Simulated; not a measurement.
# LuTi6: a trial structure relaxed, part 3 of 3

Where does this trial cell of LuTi6 go when cell and atoms are let free?

DFT PBE, scalar-relativistic, plane waves, PAW. Earlier steps stand in the parts before.

## 4. Relaxation on the finer mesh

The end of the coarse run is made exact in the group found at a tolerance of 0.06 Å and reduced to its primitive cell.

input.yaml

```yaml
crystal:
  lattice:
    - [5.7188983023, 0.0, 0.0]
    - [0.0, 5.7188983023, 0.0]
    - [0.0, 0.0, 5.7188983023]
  atoms:
    - { symbol: Lu, position: [0.5, 0.5, 0.5] }
    - { symbol: Ti, position: [0.0, 0.0, 0.6722620539] }
    - { symbol: Ti, position: [0.0, 0.0, 0.3277379461] }
    - { symbol: Ti, position: [0.0, 0.6722620539, 0.0] }
    - { symbol: Ti, position: [0.0, 0.3277379461, 0.0] }
    - { symbol: Ti, position: [0.3277379461, 0.0, 0.0] }
    - { symbol: Ti, position: [0.6722620539, 0.0, 0.0] }
basis:
  ecutwfc: 420
kpoints:
  mp_grid: { grid: [8, 8, 8] }
hamiltonian:
  xc: pbe
scf:
  occupations: { method: gaussian, width: 0.1 }
output:
  forces: true
  stress: true
  eigenvalues: true
  write_density: true
  write_potential: true
  elf: true
  volumetric_format: npy
relax:
  adjacent_minimum: "off"
  f_tol: 0.01
  max_steps: 80
  cell: { stress_tol: 0.05 }
```

On the command line:

```bash
dft run input.yaml --threads 1 --pin off --max-ram 2048MiB --backend cpu --events-out ev --progress --plain --runs-dir out
```

Standard output:

```text
Warning: RAYON_NUM_THREADS=1 ignored (pool sized by the plan → 1); use --threads N
Engine: dft, aarch64-unknown-linux-gnu
Pseudopotentials: kind: paw
Pseudopotential: Lu, paw, valence charge 25, recommended cutoff 420 eV (normal), Lu.paw
Pseudopotential: Ti, paw, valence charge 12, recommended cutoff 420 eV (normal), Ti.paw
Functional definition: PBE
  parameter kappa = 0.804
  parameter beta = 0.06672455060314922
  exchange = pbe_x(kappa = kappa, mu = beta*pi^2/3)
  correlation = pbe_c(beta = beta)
Crystal: 7 atoms, lattice volume = 187.041 Å³
Basis set: ecut = 420 eV, 3743 PW (Γ), exchange–correlation on 80×80×80 points (8 copies of the dense FFT grid, shifted against one another)
Bands: 59, of which v1, the nominal top of the filled ones, is band 49 counted from 1 (48 counted from 0)
Symmetry: 48 space group operations
Space group: Pm-3m (ITA 221), of the structure as read, at distance tolerance 5.7e-5 Å
k-points: 35 of 512
Non-local potential: Lu, projectors of the file, l = 0: 3, l = 1: 2, l = 2: 2, l = 3: 3
Non-local potential: Ti, projectors of the file, l = 0: 3, l = 1: 2, l = 2: 3, l = 3: 1
PAW form: soft (Blöchl's): semilocal exchange-correlation on the pseudo side does not see the compensation charge
PAW one-centre angular grid: Lu, 590 points (default); XC on 64 Gauss nodes
PAW one-centre angular grid: Ti, 590 points (default); XC on 64 Gauss nodes
Initial density: superposition of atomic densities (neutral atoms: chi_scale 0, normalization atom), corrected by the library's trained network
Initial wavefunctions: pseudopotential atomic-orbital guess
Functional: x = pbe(κ = 0.804, μ = 0.2195149727645171), c = pbe(β = 0.06672455060314922)
SCF iter   1: F=—  HF=-29718.281388 eV  |F-HF|=—  |Δ(HF+E_count)|=         —  Δρ=2.24e-2  dr2=3.67e0  ethr=1.77e-3  ⟨swp⟩=9.5  Hψ=9131  notcnv=0
preconditioner: auto → Kerker (q_TF=auto, 2.445 Å⁻¹)  [metal: Δε(μ)=0.006 eV  Ē_g=4.199 eV  σ=0.100 eV  W_gap=0.04  n_scr=32 (ndim 8)  ℏωp=17.4 eV  f_vac=0.007  D(μ)=18.08/eV (n_scr^D=250)]
SCF iter   2: F=—  HF=-29718.014793 eV  |F-HF|=—  |Δ(HF+E_count)|=   2.67e-1  Δρ=1.19e-2  dr2=1.17e0  ethr=1.77e-3  ⟨swp⟩=2.8  Hψ=3060  notcnv=0  defer=50
SCF iter   3: F=—  HF=-29718.046824 eV  |F-HF|=—  |Δ(HF+E_count)|=   3.20e-2  Δρ=6.88e-3  dr2=1.55e-1  ethr=1.21e-3  ⟨swp⟩=2.3  Hψ=4002  notcnv=0  defer=82
SCF iter   4: F=—  HF=-29717.874402 eV  |F-HF|=—  |Δ(HF+E_count)|=   1.72e-1  Δρ=1.90e-3  dr2=1.41e-2  ethr=1.60e-4  ⟨swp⟩=3.4  Hψ=4822  notcnv=0  defer=65
SCF iter   5: F=—  HF=-29717.871918 eV  |F-HF|=—  |Δ(HF+E_count)|=   2.48e-3  Δρ=1.02e-3  dr2=2.39e-3  ethr=1.46e-5  ⟨swp⟩=3.0  Hψ=5293  notcnv=0  defer=63
SCF iter   6: F=—  HF=-29717.871330 eV  |F-HF|=—  |Δ(HF+E_count)|=   5.88e-4  Δρ=3.46e-4  dr2=4.04e-4  ethr=2.46e-6  ⟨swp⟩=2.6  Hψ=3775  notcnv=0  defer=63
SCF iter   7: F=—  HF=-29717.871496 eV  |F-HF|=—  |Δ(HF+E_count)|=   1.66e-4  Δρ=1.41e-4  dr2=8.66e-5  ethr=4.16e-7  ⟨swp⟩=2.6  Hψ=3634  notcnv=0  defer=63
SCF iter   8: F=—  HF=-29717.871383 eV  |F-HF|=—  |Δ(HF+E_count)|=   1.12e-4  Δρ=3.95e-5  dr2=6.05e-6  ethr=8.93e-8  ⟨swp⟩=3.0  Hψ=4003  notcnv=0  defer=63
SCF iter   9: F=—  HF=-29717.870304 eV  |F-HF|=—  |Δ(HF+E_count)|=   1.08e-3  Δρ=2.11e-5  dr2=1.32e-6  ethr=6.24e-9  ⟨swp⟩=2.9  Hψ=4362  notcnv=0  defer=63
SCF iter  10: F=-29717.870304 eV  HF=-29717.870304 eV  |F-HF|=2.77e-8  |Δ(HF+E_count)|=   1.80e-8  Δρ=4.86e-6  dr2=6.24e-8  ethr=1.03e-10  ⟨swp⟩=21.2  Hψ=22550  notcnv=0
SCF 1 converged in 10 iterations: F = -29717.870304 eV  dr2 = 6.24e-8
relax step   1: F+E_penalty+E_count = -29717.87030408 eV  Δ(F+E_penalty+E_count) = +0.000e0 eV  max|allowed force component| = 5.626e-2 eV/Å  Δτ_max = 0.0000 Å  P = +0.016 GPa  Ω = 187.041 Å³  (10 SCF iters, dr2 threshold 1.00e-7 eV, accepted)
Crystal: 7 atoms, lattice volume = 186.963 Å³
Initial density: handed on by an earlier stage of this run
Initial wavefunctions: those handed on with the density
iter 1 solved again at ethr=4.37e-7 eV; its pass at ethr=3.10e-3 eV (dr2=4.24e-4 eV) is discarded
SCF iter   1: F=—  HF=-29717.871797 eV  |F-HF|=—  |Δ(HF+E_count)|=         —  Δρ=4.36e-4  dr2=4.66e-4  ethr=4.37e-7  ⟨swp⟩=1.6  Hψ=8192  notcnv=0
preconditioner: auto → Kerker (q_TF=auto, 2.446 Å⁻¹)  [metal: Δε(μ)=0.002 eV  Ē_g=3.944 eV  σ=0.100 eV  W_gap=0.01  n_scr=32 (ndim 8)  ℏωp=17.4 eV  f_vac=0.000  D(μ)=17.70/eV (n_scr^D=250)]
SCF iter   2: F=—  HF=-29717.871713 eV  |F-HF|=—  |Δ(HF+E_count)|=   8.42e-5  Δρ=2.15e-4  dr2=1.36e-4  ethr=4.37e-7  ⟨swp⟩=2.0  Hψ=2351  notcnv=0
SCF iter   3: F=—  HF=-29717.870615 eV  |F-HF|=—  |Δ(HF+E_count)|=   1.10e-3  Δρ=8.52e-5  dr2=9.10e-6  ethr=1.40e-7  ⟨swp⟩=2.0  Hψ=3764  notcnv=0
SCF iter   4: F=—  HF=-29717.870594 eV  |F-HF|=—  |Δ(HF+E_count)|=   2.12e-5  Δρ=2.24e-5  dr2=1.11e-6  ethr=9.38e-9  ⟨swp⟩=3.0  Hψ=4642  notcnv=0
SCF iter   5: F=—  HF=-29717.870594 eV  |F-HF|=—  |Δ(HF+E_count)|=   4.04e-9  Δρ=8.46e-6  dr2=2.29e-7  ethr=1.15e-9  ⟨swp⟩=2.0  Hψ=3777  notcnv=0
SCF iter   6: F=-29717.870594 eV  HF=-29717.870594 eV  |F-HF|=5.31e-9  |Δ(HF+E_count)|=   4.88e-8  Δρ=2.18e-6  dr2=1.49e-8  ethr=2.04e-10  ⟨swp⟩=13.6  Hψ=21134  notcnv=0
SCF 2 converged in 6 iterations: F = -29717.870594 eV  dr2 = 1.49e-8
relax step   2: F+E_penalty+E_count = -29717.87059428 eV  Δ(F+E_penalty+E_count) = -2.902e-4 eV  max|allowed force component| = 3.678e-2 eV/Å  Δτ_max = 0.0010 Å  P = +0.040 GPa  Ω = 186.963 Å³  energy of the carried Pulay correction = +1.392e-5 eV  (6 SCF iters, dr2 threshold 1.98e-7 eV, accepted)
Crystal: 7 atoms, lattice volume = 187.130 Å³
iter 1 solved again at ethr=2.87e-6 eV; its pass at ethr=3.10e-3 eV (dr2=2.79e-3 eV) is discarded
SCF iter   1: F=—  HF=-29717.872496 eV  |F-HF|=—  |Δ(HF+E_count)|=         —  Δρ=1.01e-3  dr2=2.85e-3  ethr=2.87e-6  ⟨swp⟩=1.0  Hψ=8081  notcnv=0
preconditioner: auto → Kerker (q_TF=auto, 2.445 Å⁻¹)  [metal: Δε(μ)=0.006 eV  Ē_g=3.941 eV  σ=0.100 eV  W_gap=0.03  n_scr=32 (ndim 8)  ℏωp=17.4 eV  f_vac=0.000  D(μ)=18.11/eV (n_scr^D=250)]
SCF iter   2: F=—  HF=-29717.872063 eV  |F-HF|=—  |Δ(HF+E_count)|=   4.33e-4  Δρ=4.96e-4  dr2=7.83e-4  ethr=2.87e-6  ⟨swp⟩=2.0  Hψ=2354  notcnv=0
SCF iter   3: F=—  HF=-29717.872037 eV  |F-HF|=—  |Δ(HF+E_count)|=   2.55e-5  Δρ=2.13e-4  dr2=5.74e-5  ethr=8.07e-7  ⟨swp⟩=2.3  Hψ=3812  notcnv=0
SCF iter   4: F=—  HF=-29717.871901 eV  |F-HF|=—  |Δ(HF+E_count)|=   1.37e-4  Δρ=5.36e-5  dr2=3.34e-6  ethr=5.92e-8  ⟨swp⟩=3.0  Hψ=4611  notcnv=0
SCF iter   5: F=—  HF=-29717.870828 eV  |F-HF|=—  |Δ(HF+E_count)|=   1.07e-3  Δρ=1.88e-5  dr2=8.12e-7  ethr=3.44e-9  ⟨swp⟩=2.7  Hψ=3981  notcnv=0
SCF iter   6: F=—  HF=-29717.870828 eV  |F-HF|=—  |Δ(HF+E_count)|=   9.31e-8  Δρ=7.34e-6  dr2=1.67e-7  ethr=8.37e-10  ⟨swp⟩=2.5  Hψ=3771  notcnv=0
SCF iter   7: F=-29717.870828 eV  HF=-29717.870828 eV  |F-HF|=1.85e-9  |Δ(HF+E_count)|=   2.71e-9  Δρ=2.06e-6  dr2=1.57e-8  ethr=8.72e-11  ⟨swp⟩=13.9  Hψ=18898  notcnv=0
SCF 3 converged in 7 iterations: F = -29717.870828 eV  dr2 = 1.57e-8
relax step   3: F+E_penalty+E_count = -29717.87082759 eV  Δ(F+E_penalty+E_count) = -2.333e-4 eV  max|allowed force component| = 2.654e-3 eV/Å  Δτ_max = 0.0020 Å  P = +0.012 GPa  Ω = 187.130 Å³  energy of the carried Pulay correction = -1.581e-5 eV  (7 SCF iters, dr2 threshold 8.45e-8 eV, accepted)
Initial wavefunctions: pseudopotential atomic-orbital guess (no wavefunctions were taken with the density)
iter 1 solved again at ethr=7.85e-7 eV; its pass at ethr=3.10e-3 eV (dr2=7.61e-4 eV) is discarded
SCF iter   1: F=—  HF=-29717.871924 eV  |F-HF|=—  |Δ(HF+E_count)|=         —  Δρ=1.45e-5  dr2=1.62e-7  ethr=7.85e-7  ⟨swp⟩=4.1  Hψ=16088  notcnv=0
eigensolver tolerance schedule: the retry pair's looser diagonalisation over-reported the residual by 4696.65 of it (diagonalisation noise at an unbounded share of the residual, at the tolerance the schedule requests for it); recorded, not acted on — ethr = c·dr2/N_el stays at c = 1.0e-1
preconditioner: auto → Kerker (q_TF=auto, 2.445 Å⁻¹)  [metal: Δε(μ)=0.001 eV  Ē_g=3.938 eV  σ=0.100 eV  W_gap=0.01  n_scr=32 (ndim 8)  ℏωp=17.4 eV  f_vac=0.000  D(μ)=17.93/eV (n_scr^D=250)]
SCF iter   2: F=—  HF=-29717.870850 eV  |F-HF|=—  |Δ(HF+E_count)|=   1.07e-3  Δρ=5.92e-6  dr2=3.22e-8  ethr=1.67e-10  ⟨swp⟩=4.1  Hψ=7221  notcnv=0
SCF iter   3: F=—  HF=-29717.870850 eV  |F-HF|=—  |Δ(HF+E_count)|=   2.99e-9  Δρ=4.13e-6  dr2=1.66e-8  ethr=3.32e-11  ⟨swp⟩=2.0  Hψ=2654  notcnv=0
SCF iter   4: F=—  HF=-29717.870850 eV  |F-HF|=—  |Δ(HF+E_count)|=   5.38e-9  Δρ=1.64e-6  dr2=3.86e-9  ethr=1.71e-11  ⟨swp⟩=2.4  Hψ=3245  notcnv=0
SCF iter   5: F=—  HF=-29717.870850 eV  |F-HF|=—  |Δ(HF+E_count)|=  6.40e-10  Δρ=1.96e-6  dr2=4.47e-9  ethr=3.98e-12  ⟨swp⟩=3.0  Hψ=4137  notcnv=0
SCF iter   6: F=—  HF=-29717.870850 eV  |F-HF|=—  |Δ(HF+E_count)|=  1.89e-10  Δρ=1.49e-6  dr2=1.70e-9  ethr=3.98e-12  ⟨swp⟩=1.9  Hψ=2991  notcnv=0
SCF iter   7: F=—  HF=-29717.870850 eV  |F-HF|=—  |Δ(HF+E_count)|=  3.57e-10  Δρ=9.28e-7  dr2=6.33e-10  ethr=1.75e-12  ⟨swp⟩=1.2  Hψ=2095  notcnv=0
SCF iter   8: F=-29717.870850 eV  HF=-29717.870850 eV  |F-HF|=1.46e-11  |Δ(HF+E_count)|=  2.55e-10  Δρ=1.47e-7  dr2=1.58e-11  ethr=1.00e-12  ⟨swp⟩=8.1  Hψ=15314  notcnv=0
SCF 4 converged in 8 iterations: F = -29717.870850 eV  dr2 = 1.58e-11
relax step   4: F+E_penalty+E_count = -29717.87085009 eV  Δ(F+E_penalty+E_count) = -2.250e-5 eV  max|allowed force component| = 2.634e-3 eV/Å  Δτ_max = 0.0000 Å  P = +0.012 GPa  Ω = 187.130 Å³  stress off target by 1.19e-2 GPa  SCF on the basis re-selected at this cell (its energy is not comparable with the rows above)  (8 SCF iters)
basis re-selected at this cell: Δ(F+E_penalty+E_count) = -2.250e-5 eV, ΔP = -0.000 GPa vs the last step (what re-selecting the basis moved, of the pressure what is left beyond the Pulay correction that the steps carried, after the strain that the cell walked since its last selection, with what the two solves' SCF thresholds leave and, on support functions, any second-order correction that the steps lacked; it is no measure of the basis error at this ecutwfc). This SCF's stress stands 1.19e-2 GPa from its target on what of the cell is left free (relax.cell.stress_tol is 5.00e-2 GPa) and its largest allowed force component is 2.63e-3 eV/Å (relax.f_tol is 1.00e-2 eV/Å): within both
SCF converged after 8 iterations
Free energy (F): -29717.870850 eV
Harris-Foulkes:  -29717.870850 eV  (|F-HF|=1.46e-11)
Internal energy: -29717.781228 eV  (E = F + TS)
E sigma→0 (E₀):  -29717.826039 eV
Entropy (-TS):   -0.089622 eV (-12.803 meV/atom)
Fermi energy:    8.414936 eV
--- Per-component energies (eV) ---
  E_band       = -1440.267847
  E_kinetic    = 2067.980375
  E_local      = -15416.737596  (includes V_loc(G=0)·N_el)
  E_nonlocal   = 649.793165
  E_hartree    = 6467.475821
  E_xc         = -795.607195
  E_vxc        = -980.218123  (∫ρ·V_xc dr)
  E_paw        = -13675.264626  (= ΣΔE_a)
  E_vpaw       = -696.038240  (= ΣTr[D̂ρ^β])
  E_aug_tail   = 0.000802  (compensation charges beyond the density's cutoff)
  E_ewald      = -9015.421973
  E_smearing   = -0.089622  (= −TS)
  E_closure    = 0.000000  (closes the sum)
  Σ components = -29717.870850   (vs F -29717.870850, Δ=0.00e0)
--- Forces (eV/Å), atoms counted from 1 ---
  atom   1  Lu    -0.00000000     0.00000000    -0.00000000
  atom   2  Ti    -0.00000000    -0.00000000     0.00263422
  atom   3  Ti     0.00000000     0.00000000    -0.00263422
  atom   4  Ti    -0.00000000     0.00263422    -0.00000000
  atom   5  Ti     0.00000000    -0.00263422     0.00000000
  atom   6  Ti    -0.00263422    -0.00000000    -0.00000000
  atom   7  Ti     0.00263422     0.00000000     0.00000000
  max |Σ_I F_I| component: 2.08e-17 eV/Å
--- Stress (GPa, compression-positive) ---
        0.011923       0.000000       0.000000
        0.000000       0.011923       0.000000
        0.000000       0.000000       0.011923
  P = ⅓ Tr σ = 0.0119 GPa (0.119 kbar)
--- Band table (eV; the first three rows and the last of 35) ---
  k-point 0: bands = ["-49.3094", "-48.3622", "-48.2034", "-48.2034", "-47.3642", "-47.3642", "-47.3642", "-26.2054", "-25.5610", "-25.5610", "-24.4813", "-24.4813", "-24.4813", "-24.3541", "-24.3541", "-24.3541", "-24.0961", "-24.0961", "-24.0961", "-23.6388", "-23.6388", "-23.6388", "-22.5564", "-22.5564", "-22.5564", "-19.8540", "-19.8540", "-19.8540", "2.0195", "2.0195", "2.0195", "2.0234", "2.0234", "2.0234", "2.0293", "3.9260", "5.0907", "6.8395", "6.8395", "6.8395", "7.1169", "7.1169", "7.9764", "7.9764", "7.9764", "8.1052", "8.1052", "8.1052", "8.6065", "8.6065", "8.6065", "8.6623", "9.5220", "9.5220", "10.1913", "10.1913", "10.1913", "10.2812", "10.3760"]
  k-point 1: bands = ["-49.3094", "-48.3575", "-48.2091", "-48.2034", "-47.3642", "-47.3642", "-47.3632", "-26.1875", "-25.5893", "-25.5610", "-24.4812", "-24.4812", "-24.4691", "-24.3682", "-24.3682", "-24.3541", "-24.0961", "-24.0700", "-24.0700", "-23.6523", "-23.6523", "-23.6388", "-22.5589", "-22.5551", "-22.5551", "-19.8540", "-19.8540", "-19.8540", "2.0194", "2.0196", "2.0196", "2.0233", "2.0234", "2.0234", "2.0293", "4.0089", "5.1493", "6.7877", "6.8681", "6.8681", "7.0570", "7.1868", "7.8743", "7.8743", "7.9355", "8.0898", "8.1599", "8.1599", "8.3259", "8.5965", "8.5965", "8.7029", "9.4573", "9.5049", "9.9450", "10.1064", "10.1064", "10.3912", "10.4202"]
  k-point 2: bands = ["-49.3094", "-48.3444", "-48.2244", "-48.2034", "-47.3642", "-47.3642", "-47.3610", "-26.1371", "-25.6637", "-25.5610", "-24.4809", "-24.4809", "-24.4408", "-24.3958", "-24.3958", "-24.3542", "-24.0961", "-24.0075", "-24.0075", "-23.6907", "-23.6907", "-23.6388", "-22.5650", "-22.5519", "-22.5519", "-19.8542", "-19.8540", "-19.8540", "2.0192", "2.0196", "2.0196", "2.0233", "2.0235", "2.0235", "2.0293", "4.2499", "5.3026", "6.5821", "6.8227", "6.9524", "6.9524", "7.3895", "7.6858", "7.6858", "7.8526", "8.0539", "8.0581", "8.2268", "8.2268", "8.5674", "8.5674", "8.7842", "9.2480", "9.3036", "9.6393", "10.0469", "10.0469", "10.4132", "10.5389"]
  k-point 34: bands = ["-49.3094", "-48.2558", "-48.2558", "-48.2558", "-47.4886", "-47.3028", "-47.3028", "-25.8004", "-25.8004", "-25.8004", "-24.6155", "-24.6155", "-24.6155", "-24.1848", "-24.1848", "-24.1848", "-23.8839", "-23.8839", "-23.8839", "-23.8183", "-23.8183", "-23.8183", "-23.1176", "-22.3473", "-22.3473", "-19.8542", "-19.8542", "-19.8542", "2.0194", "2.0194", "2.0194", "2.0238", "2.0238", "2.0238", "2.0289", "6.2464", "6.5829", "6.5829", "6.5829", "6.7884", "6.8456", "6.8456", "6.8456", "8.1074", "8.1074", "8.1074", "8.2193", "8.2193", "8.2193", "8.7635", "8.8366", "8.8366", "8.8366", "8.9401", "8.9401", "8.9401", "9.5104", "9.5104", "9.9047"]
--- Relaxed structure (3 steps of the walk, 3 accepted, 1 SCFs on fresh bases) ---
  F+E_penalty+E_count = -29717.87085009 eV   max|allowed force component| = 2.634e-3 eV/Å   (the final SCF, on the basis selected at the relaxed cell)
  cell:  # Å, volume = 187.1301 Å³
    - [5.719805325148392, -3.41050094318573e-35, 6.0185310762101114e-36]
    - [-3.209883240645393e-35, 5.719805325148392, 3.0092655381050557e-36]
    - [-6.0185310762101114e-36, 0.0, 5.719805325148392]
  atoms:
    - { symbol: Lu, position: [0.49999999999999994, 0.49999999999999994, 0.49999999999999994] }
    - { symbol: Ti, position: [-5.416638536079247e-21, -1.083327707215877e-20, 0.6727955959657613] }
    - { symbol: Ti, position: [-5.4166385360792845e-21, -1.0833277072158838e-20, 0.32720440403423856] }
    - { symbol: Ti, position: [-5.416638536079348e-21, 0.6727955959657613, 1.7439662774599047e-35] }
    - { symbol: Ti, position: [-5.416638536079224e-21, 0.32720440403423856, -4.309801720159534e-36] }
    - { symbol: Ti, position: [0.32720440403423856, -1.0833277072158864e-20, 4.810941455061804e-36] }
    - { symbol: Ti, position: [0.6727955959657613, -1.0833277072158829e-20, 1.3029633107459061e-36] }
```

It took 2.8 min on 1 thread of Arm Neoverse V2, shared host; peak memory 0.6 GiB.

The steps of the relaxation:

```csv
step,E - E(step 1) (eV/cell),largest force component (eV/Å),pressure (GPa),volume (Å³)
1,0.0000,0.0563,0.02,187.04
2,-0.0003,0.0368,0.04,186.96
3,-0.0005,0.0027,0.01,187.13
4,-0.0005,0.0026,0.01,187.13
```

Step 1 is the start. Step 4 repeats the geometry before it on a plane-wave basis chosen anew for that cell, so its energy need not be comparable with the rows above.

|  | before | after | change |
| --- | --- | --- | --- |
| a (Å) | 5.719 | 5.720 | 0.0 % |
| b (Å) | 5.719 | 5.720 | 0.0 % |
| c (Å) | 5.719 | 5.720 | 0.0 % |
| volume (Å³/atom) | 26.72 | 26.73 | 0.0 % |
| shortest distance (Å) | 1.970 | 1.977 | +0.3 % |
| space group (0.01 Å) | Pm-3m | Pm-3m | same |

Forces and stress were held to the start's 48 operations: a distortion of lower symmetry was not tested.

Density in a lattice plane of the grid's cell (edges 5.72 and 5.72 Å, at 1.000 of the third edge), which holds Ti.

Ten even steps from '0' (0.03 e/Å³) to '9' (10.26 e/Å³):
```
000001478631013687410000
000000133210001233100000
000000000000000000000000
110000000000000000000001
652000000000000000000025
985100000000000000000158
985100000000000000000158
653100000000000000000135
210000000000000000000001
000000000000000000000000
210000000000000000000001
653100000000000000000135
985100000000000000000158
985100000000000000000158
652000000000000000000025
110000000000000000000001
000000000000000000000000
000000133210001233100000
000001478631013687410000
000002699851015899620000
```
Columns run along the first of these edges and rows up along the second, over one cell in 24 and 20 even steps from the bottom left corner. Atoms in the plane (fractional): Ti at (1.00, 0.67), Ti at (1.00, 0.33), Ti at (0.33, 0.00), Ti at (0.67, 0.00).

ELF in the same plane.

Values, 12 rows by 12 columns:
```
0.35 0.35 0.18 0.59 0.53 0.58 0.18 0.58 0.53 0.59 0.18 0.35
0.17 0.18 0.21 0.14 0.14 0.17 0.26 0.17 0.14 0.14 0.21 0.18
0.45 0.59 0.14 0.16 0.12 0.20 0.33 0.20 0.12 0.16 0.14 0.59
0.00 0.53 0.14 0.12 0.26 0.28 0.30 0.28 0.26 0.12 0.14 0.53
0.53 0.58 0.17 0.20 0.28 0.23 0.20 0.23 0.28 0.20 0.17 0.58
0.12 0.18 0.26 0.33 0.30 0.20 0.16 0.20 0.30 0.33 0.26 0.18
0.53 0.58 0.17 0.20 0.28 0.23 0.20 0.23 0.28 0.20 0.17 0.58
0.00 0.53 0.14 0.12 0.26 0.28 0.30 0.28 0.26 0.12 0.14 0.53
0.45 0.59 0.14 0.16 0.12 0.20 0.33 0.20 0.12 0.16 0.14 0.59
0.17 0.18 0.21 0.14 0.14 0.17 0.26 0.17 0.14 0.14 0.21 0.18
0.35 0.35 0.18 0.59 0.53 0.58 0.18 0.58 0.53 0.59 0.18 0.35
0.52 0.35 0.17 0.45 0.00 0.53 0.12 0.53 0.00 0.45 0.17 0.35
```
Columns run along the first of these edges and rows up along the second, over one cell in 12 and 12 even steps from the bottom left corner. Atoms in the plane (fractional): Ti at (1.00, 0.67), Ti at (1.00, 0.33), Ti at (0.33, 0.00), Ti at (0.67, 0.00).

Both are smooth fields of the valence electrons: close to the nuclei they are not physical.

The highest ELF values outside the cores: 0.66 between the atoms, 1.8 Å from Ti.

## 5. What came out

The summary covers parts 1 to 3. Changes of volume or cell count from the first structure of part 1.

| quantity | value |
| --- | --- |
| symmetry at the end (tolerance 0.05 Å) | space group Pm-3m (No. 221) |
| conventional cell | a = 5.720 Å, b = 5.720 Å, c = 5.720 Å, α = 90.00°, β = 90.00°, γ = 90.00° |
| volume | 26.73 Å³/atom |
| energy over the elements | +1.80 eV/atom |
| gap on the mesh | none (metal) |

In words: The space group Pm-3m (No. 221) is kept, and the volume per atom grows by 87.5 % from the first guess. With a positive formation energy it can't be a ground state. No finished test with a distortion of lower symmetry is shown, so the end may be a saddle point. Spin-orbit coupling is left out for Lu.
